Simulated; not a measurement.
# Si7Ge: La on a Si site

What does La on a Si site do to the electrons of Si7Ge (P-43m host)? The defect is relaxed in a supercell and its densities are compared with the perfect crystal's.

Computed with an electronic-structure code (DFT PBE, scalar-relativistic, plane waves, PAW, unless a step's input says otherwise).

## (1) Starting point

It takes space group P-43m (No. 215, cubic). The conventional cell has a = 5.465 Å, b = 5.465 Å, c = 5.465 Å, α = 90.00°, β = 90.00°, γ = 90.00°. Si (site symmetry 3m) has 3 Si at 2.36 Å and 1 Ge at 2.39 Å in its first shell of neighbours. Si (site symmetry -42m) has 4 Si at 2.36 Å in its first shell of neighbours. Ge (site symmetry -43m) has 4 Si at 2.39 Å in its first shell of neighbours.

Coordinates:

```
Si Ge
1.0
    10.93079    0.00000    0.00000
     0.00000   10.93079    0.00000
     0.00000    0.00000   10.93079
Si Ge
56 8
Direct
  0.12631 0.12631 0.12631
  0.12631 0.12631 0.62631
  0.12631 0.62631 0.12631
  0.12631 0.62631 0.62631
  0.62631 0.12631 0.12631
  0.62631 0.12631 0.62631
  0.62631 0.62631 0.12631
  0.62631 0.62631 0.62631
  0.00000 0.25000 0.25000
  0.00000 0.25000 0.75000
  0.00000 0.75000 0.25000
  0.00000 0.75000 0.75000
  0.50000 0.25000 0.25000
  0.50000 0.25000 0.75000
  0.50000 0.75000 0.25000
  0.50000 0.75000 0.75000
  0.25000 0.25000 0.00000
  0.25000 0.25000 0.50000
  0.25000 0.75000 0.00000
  0.25000 0.75000 0.50000
  0.75000 0.25000 0.00000
  0.75000 0.25000 0.50000
  0.75000 0.75000 0.00000
  0.75000 0.75000 0.50000
  0.25000 0.00000 0.25000
  0.25000 0.00000 0.75000
  0.25000 0.50000 0.25000
  0.25000 0.50000 0.75000
  0.75000 0.00000 0.25000
  0.75000 0.00000 0.75000
  0.75000 0.50000 0.25000
  0.75000 0.50000 0.75000
  0.37369 0.12631 0.37369
  0.37369 0.12631 0.87369
  0.37369 0.62631 0.37369
  0.37369 0.62631 0.87369
  0.87369 0.12631 0.37369
  0.87369 0.12631 0.87369
  0.87369 0.62631 0.37369
  0.87369 0.62631 0.87369
  0.37369 0.37369 0.12631
  0.37369 0.37369 0.62631
  0.37369 0.87369 0.12631
  0.37369 0.87369 0.62631
  0.87369 0.37369 0.12631
  0.87369 0.37369 0.62631
  0.87369 0.87369 0.12631
  0.87369 0.87369 0.62631
  0.12631 0.37369 0.37369
  0.12631 0.37369 0.87369
  0.12631 0.87369 0.37369
  0.12631 0.87369 0.87369
  0.62631 0.37369 0.37369
  0.62631 0.37369 0.87369
  0.62631 0.87369 0.37369
  0.62631 0.87369 0.87369
  0.00000 0.00000 0.00000
  0.00000 0.00000 0.50000
  0.00000 0.50000 0.00000
  0.00000 0.50000 0.50000
  0.50000 0.00000 0.00000
  0.50000 0.00000 0.50000
  0.50000 0.50000 0.00000
  0.50000 0.50000 0.50000
```

The runs take a perfect supercell of 64 atoms; the defect goes to fractional position (0.126, 0.126, 0.126).

## (2) The perfect supercell

input.yaml

```yaml
crystal:
  lattice:
    - [10.93079, 0.0, 0.0]
    - [0.0, 10.93079, 0.0]
    - [0.0, 0.0, 10.93079]
  atoms:
    - { symbol: Si, position: [0.126308, 0.126308, 0.126308] }
    - { symbol: Si, position: [0.126308, 0.126308, 0.626308] }
    - { symbol: Si, position: [0.126308, 0.626308, 0.126308] }
    - { symbol: Si, position: [0.126308, 0.626308, 0.626308] }
    - { symbol: Si, position: [0.626308, 0.126308, 0.126308] }
    - { symbol: Si, position: [0.626308, 0.126308, 0.626308] }
    - { symbol: Si, position: [0.626308, 0.626308, 0.126308] }
    - { symbol: Si, position: [0.626308, 0.626308, 0.626308] }
    - { symbol: Si, position: [0.0, 0.25, 0.25] }
    - { symbol: Si, position: [0.0, 0.25, 0.75] }
    - { symbol: Si, position: [0.0, 0.75, 0.25] }
    - { symbol: Si, position: [0.0, 0.75, 0.75] }
    - { symbol: Si, position: [0.5, 0.25, 0.25] }
    - { symbol: Si, position: [0.5, 0.25, 0.75] }
    - { symbol: Si, position: [0.5, 0.75, 0.25] }
    - { symbol: Si, position: [0.5, 0.75, 0.75] }
    - { symbol: Si, position: [0.25, 0.25, 0.0] }
    - { symbol: Si, position: [0.25, 0.25, 0.5] }
    - { symbol: Si, position: [0.25, 0.75, 0.0] }
    - { symbol: Si, position: [0.25, 0.75, 0.5] }
    - { symbol: Si, position: [0.75, 0.25, 0.0] }
    - { symbol: Si, position: [0.75, 0.25, 0.5] }
    - { symbol: Si, position: [0.75, 0.75, 0.0] }
    - { symbol: Si, position: [0.75, 0.75, 0.5] }
    - { symbol: Si, position: [0.25, 0.0, 0.25] }
    - { symbol: Si, position: [0.25, 0.0, 0.75] }
    - { symbol: Si, position: [0.25, 0.5, 0.25] }
    - { symbol: Si, position: [0.25, 0.5, 0.75] }
    - { symbol: Si, position: [0.75, 0.0, 0.25] }
    - { symbol: Si, position: [0.75, 0.0, 0.75] }
    - { symbol: Si, position: [0.75, 0.5, 0.25] }
    - { symbol: Si, position: [0.75, 0.5, 0.75] }
    - { symbol: Si, position: [0.373692, 0.126308, 0.373692] }
    - { symbol: Si, position: [0.373692, 0.126308, 0.873692] }
    - { symbol: Si, position: [0.373692, 0.626308, 0.373692] }
    - { symbol: Si, position: [0.373692, 0.626308, 0.873692] }
    - { symbol: Si, position: [0.873692, 0.126308, 0.373692] }
    - { symbol: Si, position: [0.873692, 0.126308, 0.873692] }
    - { symbol: Si, position: [0.873692, 0.626308, 0.373692] }
    - { symbol: Si, position: [0.873692, 0.626308, 0.873692] }
    - { symbol: Si, position: [0.373692, 0.373692, 0.126308] }
    - { symbol: Si, position: [0.373692, 0.373692, 0.626308] }
    - { symbol: Si, position: [0.373692, 0.873692, 0.126308] }
    - { symbol: Si, position: [0.373692, 0.873692, 0.626308] }
    - { symbol: Si, position: [0.873692, 0.373692, 0.126308] }
    - { symbol: Si, position: [0.873692, 0.373692, 0.626308] }
    - { symbol: Si, position: [0.873692, 0.873692, 0.126308] }
    - { symbol: Si, position: [0.873692, 0.873692, 0.626308] }
    - { symbol: Si, position: [0.126308, 0.373692, 0.373692] }
    - { symbol: Si, position: [0.126308, 0.373692, 0.873692] }
    - { symbol: Si, position: [0.126308, 0.873692, 0.373692] }
    - { symbol: Si, position: [0.126308, 0.873692, 0.873692] }
    - { symbol: Si, position: [0.626308, 0.373692, 0.373692] }
    - { symbol: Si, position: [0.626308, 0.373692, 0.873692] }
    - { symbol: Si, position: [0.626308, 0.873692, 0.373692] }
    - { symbol: Si, position: [0.626308, 0.873692, 0.873692] }
    - { symbol: Ge, position: [0.0, 0.0, 0.0] }
    - { symbol: Ge, position: [0.0, 0.0, 0.5] }
    - { symbol: Ge, position: [0.0, 0.5, 0.0] }
    - { symbol: Ge, position: [0.0, 0.5, 0.5] }
    - { symbol: Ge, position: [0.5, 0.0, 0.0] }
    - { symbol: Ge, position: [0.5, 0.0, 0.5] }
    - { symbol: Ge, position: [0.5, 0.5, 0.0] }
    - { symbol: Ge, position: [0.5, 0.5, 0.5] }
basis:
  ecutwfc: 420
  fft_grid_basis: typed
kpoints:
  mp_grid: { grid: [1, 1, 1] }
hamiltonian:
  xc: pbe
  pseudopotentials: { kind: paw }
scf:
  occupations: { method: gaussian, width: 0.05 }
output:
  forces: true
  stress: false
  eigenvalues: true
  bader: false
  write_density: true
  volumetric_format: npy
```

The run is started by

```console
$ dft run input.yaml --threads 8 --pin off --max-ram 16384MiB --backend cpu --events-out ev --progress --plain --runs-dir out
```

Standard output, shortened:

```text
Warning: RAYON_NUM_THREADS=8 ignored (pool sized by the plan → 8); use --threads N
[...]
Pseudopotentials: kind: paw
Pseudopotential: Si, paw, valence charge 4, recommended cutoff 420 eV (normal), Si.paw
Pseudopotential: Ge, paw, valence charge 14, recommended cutoff 420 eV (normal), Ge.paw
Functional definition: PBE
[...]
Crystal: 64 atoms, lattice volume = 1306.035 Å³
Basis set: ecut = 420 eV, 25533 PW (Γ), exchange–correlation on 150×150×150 points (8 copies of the dense FFT grid, shifted against one another)
Bands: 232, of which v1, the nominal top of the filled ones, is band 168 counted from 1 (167 counted from 0)
Symmetry: 192 space group operations
[...]
SCF iter   8: F=-69957.645188 eV  HF=-69957.645188 eV  |F-HF|=1.19e-8  |Δ(HF+E_count)|=   4.06e-7  Δρ=1.00e-6  dr2=1.02e-8  ethr=2.98e-11  ⟨swp⟩=8.0  Hψ=909  notcnv=0
[...]
SCF converged after 8 iterations
Free energy (F): -69957.645188 eV
[...]
E sigma→0 (E₀):  -69957.645188 eV
Entropy (-TS):   -0.000000 eV (-0.000 meV/atom)
Fermi energy:    6.759954 eV
[...]
--- Forces (eV/Å), atoms counted from 1 ---
  atom   1  Si     0.03369747     0.03369747     0.03369747
  atom   2  Si     0.03369747     0.03369747     0.03369747
  atom   3  Si     0.03369747     0.03369747     0.03369747
  atom   4  Si     0.03369747     0.03369747     0.03369747
  atom   5  Si     0.03369747     0.03369747     0.03369747
  atom   6  Si     0.03369747     0.03369747     0.03369747
  atom   7  Si     0.03369747     0.03369747     0.03369747
  atom   8  Si     0.03369747     0.03369747     0.03369747
[...]
--- Band table (eV) ---
[...]
```

Run time: 7.5 s. Hardware: 8 threads of Arm Neoverse N1, shared host; peak memory 1.2 GiB.

## (3) Relaxing the defect cell

Atoms within 3.2 Å of the site are nudged at random by about 0.03 Å, and the nearest get small starting moments, so that symmetry and spin can break.

Edit input.yaml of step 2 so:

```diff
@@ -6,3 +6,3 @@
   atoms:
-    - { symbol: Si, position: [0.126308, 0.126308, 0.126308] }
+    - { symbol: La, position: [0.1277160415, 0.1254897235, 0.1230662908], spin: 0.5 }
     - { symbol: Si, position: [0.126308, 0.126308, 0.626308] }
@@ -14,3 +14,3 @@
     - { symbol: Si, position: [0.626308, 0.626308, 0.626308] }
-    - { symbol: Si, position: [0.0, 0.25, 0.25] }
+    - { symbol: Si, position: [-0.003479534, 0.2443513117, 0.2518310112], spin: 0.5 }
     - { symbol: Si, position: [0.0, 0.25, 0.75] }
@@ -22,3 +22,3 @@
     - { symbol: Si, position: [0.5, 0.75, 0.75] }
-    - { symbol: Si, position: [0.25, 0.25, 0.0] }
+    - { symbol: Si, position: [0.2440328096, 0.2458840591, -0.0035975696], spin: 0.5 }
     - { symbol: Si, position: [0.25, 0.25, 0.5] }
@@ -30,3 +30,3 @@
     - { symbol: Si, position: [0.75, 0.75, 0.5] }
-    - { symbol: Si, position: [0.25, 0.0, 0.25] }
+    - { symbol: Si, position: [0.2485309286, 0.0012471341, 0.2512459851], spin: 0.5 }
     - { symbol: Si, position: [0.25, 0.0, 0.75] }
@@ -62,3 +62,3 @@
     - { symbol: Si, position: [0.626308, 0.873692, 0.873692] }
-    - { symbol: Ge, position: [0.0, 0.0, 0.0] }
+    - { symbol: Ge, position: [0.0029775199, -0.0040777949, 0.005942631], spin: 0.5 }
     - { symbol: Ge, position: [0.0, 0.0, 0.5] }
@@ -70,2 +70,4 @@
     - { symbol: Ge, position: [0.5, 0.5, 0.5] }
+magnetization:
+  spin_polarized: true
 basis:
@@ -83,5 +85,10 @@
   stress: false
-  eigenvalues: true
+  eigenvalues: false
   bader: false
-  write_density: true
+  write_density: false
   volumetric_format: npy
+  populations: true
+relax:
+  adjacent_minimum: "off"
+  max_steps: 30
+  f_tol: 0.05
```

The run is started by

```console
$ dft run input.yaml --threads 8 --pin off --max-ram 16384MiB --backend cpu --events-out ev --progress --plain --runs-dir out
```

Standard output:

```text
settings of this run that can trade accuracy for cost: output.eigenvalues: false. Do not mix this run's numbers with those of runs without the same settings; the input reference describes each key
Warning: RAYON_NUM_THREADS=8 ignored (pool sized by the plan → 8); use --threads N
La: projections on atomic orbitals take those of the free atom [Kr 4d10] 4f0 5s2 5p6 5d1 6s2, of charge +0.00 (hamiltonian.pseudopotentials.projection_atoms); the dataset's partial waves leave at most 1.9e-5 of an orbital's norm unspanned inside its sphere
Engine: dft, aarch64-unknown-linux-gnu
Pseudopotentials: kind: paw
Pseudopotential: La, paw, valence charge 11, recommended cutoff 420 eV (normal), La.paw
Pseudopotential: Si, paw, valence charge 4, recommended cutoff 420 eV (normal), Si.paw
Pseudopotential: Ge, paw, valence charge 14, recommended cutoff 420 eV (normal), Ge.paw
Functional definition: PBE
  parameter kappa = 0.804
  parameter beta = 0.06672455060314922
  exchange = pbe_x(kappa = kappa, mu = beta*pi^2/3)
  correlation = pbe_c(beta = beta)
Crystal: 64 atoms, lattice volume = 1306.035 Å³
Basis set: ecut = 420 eV, 25533 PW (Γ), exchange–correlation on 150×150×150 points (8 copies of the dense FFT grid, shifted against one another)
Bands: 237, of which v1, the nominal top of the filled ones, is band 172 counted from 1 (171 counted from 0)
Symmetry: 1 space group operations
Space group: P1 (ITA 1), of the structure as read, at distance tolerance 1.1e-4 Å
Magnetic group: BNS 1.1 (UNI 1), of the structure as read, at distance tolerance 1.1e-4 Å
k-points: 1
Non-local potential: La, projectors of the file, l = 0: 3, l = 1: 2, l = 2: 2, l = 3: 3
Non-local potential: Si, projectors of the file, l = 0: 2, l = 1: 2, l = 2: 2
Non-local potential: Ge, projectors of the file, l = 0: 2, l = 1: 2, l = 2: 3, l = 3: 1
PAW form: soft (Blöchl's): semilocal exchange-correlation on the pseudo side does not see the compensation charge
PAW one-centre angular grid: La, 590 points (default); XC on 64 Gauss nodes
PAW one-centre angular grid: Si, 110 points (default); XC on 64 Gauss nodes
PAW one-centre angular grid: Ge, 590 points (default); XC on 64 Gauss nodes
Initial density: superposition of atomic densities (chi_scale 0.1, normalization cell, long waves kept (reshape's long-wave potential 0.18 eV rms))
Starting moments: Σ|m| = 2.5 μB on 5 of 64 sites
Initial wavefunctions: pseudopotential atomic-orbital guess
Functional: x = pbe(κ = 0.804, μ = 0.2195149727645171), c = pbe(β = 0.06672455060314922)
SCF iter   1: F=—  HF=-75582.771912 eV  |F-HF|=—  |Δ(HF+E_count)|=         —  Δρ=1.22e-1 (↑1.22e-1 ↓1.18e-1)  dr2=1.84e3  dr2_m=9.38e-2  M=2.486 μB ∫|m|=2.555 μB  β_m=0.30  ethr=3.10e-3  ⟨swp⟩=6.0  Hψ=2017  notcnv=0  defer=72
Mixer restart at iter 1: flushing history
preconditioner: auto → Resta (q_TF=auto, 2.183 Å⁻¹)  ε∞=5.8  [insulator: Δε(μ)=0.053 eV  Ē_g=7.458 eV  σ=0.050 eV  W_gap=0.54  n_scr=250 (ndim 8)  ℏωp=16.4 eV  f_vac=0.000  D(μ)=35.23/eV (n_scr^D=250)  ε∞_Penn≈5.8]
spin=Collinear: Resta preconditioning applied to the charge; magnetization (m = ρ↑ − ρ↓) channel mixes plain (no charge-response kernel on spin).
SCF iter   2: F=—  HF=-75637.803547 eV  |F-HF|=—  |Δ(HF+E_count)|=    5.50e1  Δρ=4.70e-2 (↑4.70e-2 ↓4.30e-2)  dr2=3.03e2  dr2_m=1.11e-1  M=0.620 μB ∫|m|=0.817 μB  β_m=0.26  ethr=3.10e-3  ⟨swp⟩=6.0  Hψ=1446  notcnv=0  defer=106
preconditioner: auto → Kerker (q_TF=auto, 2.183 Å⁻¹)  [metal: Δε(μ)=0.034 eV  Ē_g=8.319 eV  σ=0.050 eV  W_gap=0.34  n_scr=250 (ndim 8)  ℏωp=16.6 eV  f_vac=0.000  D(μ)=65.24/eV (n_scr^D=618)]
spin=Collinear: Kerker preconditioning applied to the charge; magnetization (m = ρ↑ − ρ↓) channel mixes plain (no charge-response kernel on spin).
SCF iter   3: F=—  HF=-75599.033705 eV  |F-HF|=—  |Δ(HF+E_count)|=    3.88e1  Δρ=3.53e-2 (↑3.53e-2 ↓3.26e-2)  dr2=1.29e2  dr2_m=5.36e-2  M=1.486 μB ∫|m|=1.604 μB  β_m=0.41  ethr=3.10e-3  ⟨swp⟩=5.0  Hψ=870  notcnv=0  defer=106
[... 160 lines left out ...]
    - { symbol: Si, position: [0.37018190847191046, 0.36830394695393953, 0.6265832401757225] }
    - { symbol: Si, position: [0.3765722274247409, 0.862849165897809, 0.127538190813912] }
    - { symbol: Si, position: [0.3736026071986976, 0.8715743224467902, 0.6255224905895747] }
    - { symbol: Si, position: [0.8682318872406184, 0.37274497788947497, 0.125057061352928] }
    - { symbol: Si, position: [0.8739457927312859, 0.3724394775705956, 0.6257086774789495] }
    - { symbol: Si, position: [0.8815594617971387, 0.8800103936046593, 0.12289522110866623] }
    - { symbol: Si, position: [0.8714450196541553, 0.8698022089376817, 0.6285808795011768] }
    - { symbol: Si, position: [0.12235158784180374, 0.37107266747023115, 0.3763471266187822] }
    - { symbol: Si, position: [0.12041084283611123, 0.36947444347444536, 0.8728209938909365] }
    - { symbol: Si, position: [0.1242715540473789, 0.8665338503188069, 0.37636904791868336] }
    - { symbol: Si, position: [0.12123646573837621, 0.872453430067602, 0.8773980247410683] }
    - { symbol: Si, position: [0.6242724574037268, 0.3691190297926648, 0.3741783834764889] }
    - { symbol: Si, position: [0.6241360308235235, 0.3708871682869877, 0.8742706653240182] }
    - { symbol: Si, position: [0.6236770760651333, 0.8699297518508581, 0.3748683232376574] }
    - { symbol: Si, position: [0.6250733007605886, 0.8691926303615732, 0.8739822005298523] }
    - { symbol: Ge, position: [0.010769856724234373, 0.015376313272996739, 0.005852655056475333] }
    - { symbol: Ge, position: [-0.0006849162908733453, -0.0046401169164776365, 0.5028801278951365] }
    - { symbol: Ge, position: [-0.0014753586458255375, 0.49881930620963133, 0.002959924318464475] }
    - { symbol: Ge, position: [-0.0021226904518906816, 0.5044087874823747, 0.5014496721145668] }
    - { symbol: Ge, position: [0.5001690934227606, -0.005892575709210716, 0.00477522815538887] }
    - { symbol: Ge, position: [0.499193782205586, 0.0008466499413759463, 0.5004596431624126] }
    - { symbol: Ge, position: [0.5096989489492747, 0.5117164504218494, -0.0016359756640376508] }
    - { symbol: Ge, position: [0.49763718595839096, 0.4955186940045257, 0.5013169262706147] }
--- Löwdin populations: 64 sites ---
  site symbol       q [e]    m [muB]
     0     La     10.6765    -0.1264
     1     Si      3.9451     0.0008
     2     Si      3.9454     0.0024
     3     Si      3.9709    -0.0110
     4     Si      3.9462    -0.0008
     5     Si      3.9636    -0.0208
     6     Si      3.9678    -0.0132
     7     Si      3.9468    -0.0040
     8     Si      4.0436    -0.1582
     9     Si      3.9562    -0.0049
    10     Si      3.9580    -0.0063
    11     Si      3.9686    -0.0119
    12     Si      3.9654    -0.0023
    13     Si      3.9475    -0.0000
    14     Si      3.9632    -0.0097
    15     Si      3.9592    -0.0001
    16     Si      3.9511    -0.0243
    17     Si      3.9562    -0.0065
    18     Si      3.9512    -0.0073
    19     Si      3.9559    -0.0100
    20     Si      3.9536    -0.0031
    21     Si      3.9531    -0.0108
    22     Si      3.9524    -0.0008
    23     Si      3.9557    -0.0033
    24     Si      4.0785    -0.0180
    25     Si      3.9538    -0.0082
    26     Si      3.9633    -0.0145
    27     Si      3.9383    -0.0091
    28     Si      3.9559    -0.0081
    29     Si      3.9727    -0.0015
    30     Si      3.9452    -0.0262
    31     Si      3.9549    -0.0034
    32     Si      3.9706    -0.0024
    33     Si      3.9756    -0.0138
    34     Si      3.9289    -0.0026
    35     Si      3.9475    -0.0040
    36     Si      3.9212    -0.0018
    37     Si      3.9603    -0.0039
    38     Si      3.9452    -0.0048
    39     Si      3.9371    -0.0043
    40     Si      3.9468    -0.0166
    41     Si      3.9374    -0.0098
    42     Si      3.9294    -0.0110
    43     Si      3.9350    -0.0101
    44     Si      3.9343    -0.0117
    45     Si      3.9396    -0.0066
    46     Si      3.9349    -0.0053
    47     Si      3.9352    -0.0107
    48     Si      3.9558    -0.0192
    49     Si      3.9723    -0.0102
    50     Si      3.9248    -0.0072
    51     Si      3.9440    -0.0167
    52     Si      3.9320    -0.0105
    53     Si      3.9412    -0.0164
    54     Si      3.9371    -0.0158
    55     Si      3.9350    -0.0173
    56     Ge     14.1570    -0.0114
    57     Ge     14.0558    -0.0090
    58     Ge     14.0661    -0.0157
    59     Ge     14.0278    -0.0310
    60     Ge     14.0635    -0.0061
    61     Ge     14.0413    -0.0086
    62     Ge     14.0449    -0.0067
    63     Ge     14.0507    -0.0054
  spilling = 0.006869 (of n_electrons = 343.000000)
settings of this run that can trade accuracy for cost: output.eigenvalues: false. Do not mix this run's numbers with those of runs without the same settings; the input reference describes each key
```

Run time: 4 min. Hardware: 8 threads of Arm Neoverse N1, shared host; peak memory 2.1 GiB.

```tsv
step	energy from step 1 (eV)	largest force component (eV/Å)
1	0.000	4.399
2	-3.423	2.388
3	-5.006	0.811
4	-5.361	0.204
5	-5.448	0.179
6	-5.551	0.214
7	-5.667	0.197
8	-5.795	0.268
9	-5.877	0.203
10	-5.851	0.252
11	-5.915	0.066
12	-5.918	0.091
13	-5.922	0.015
```

[end of part 1 of 3]
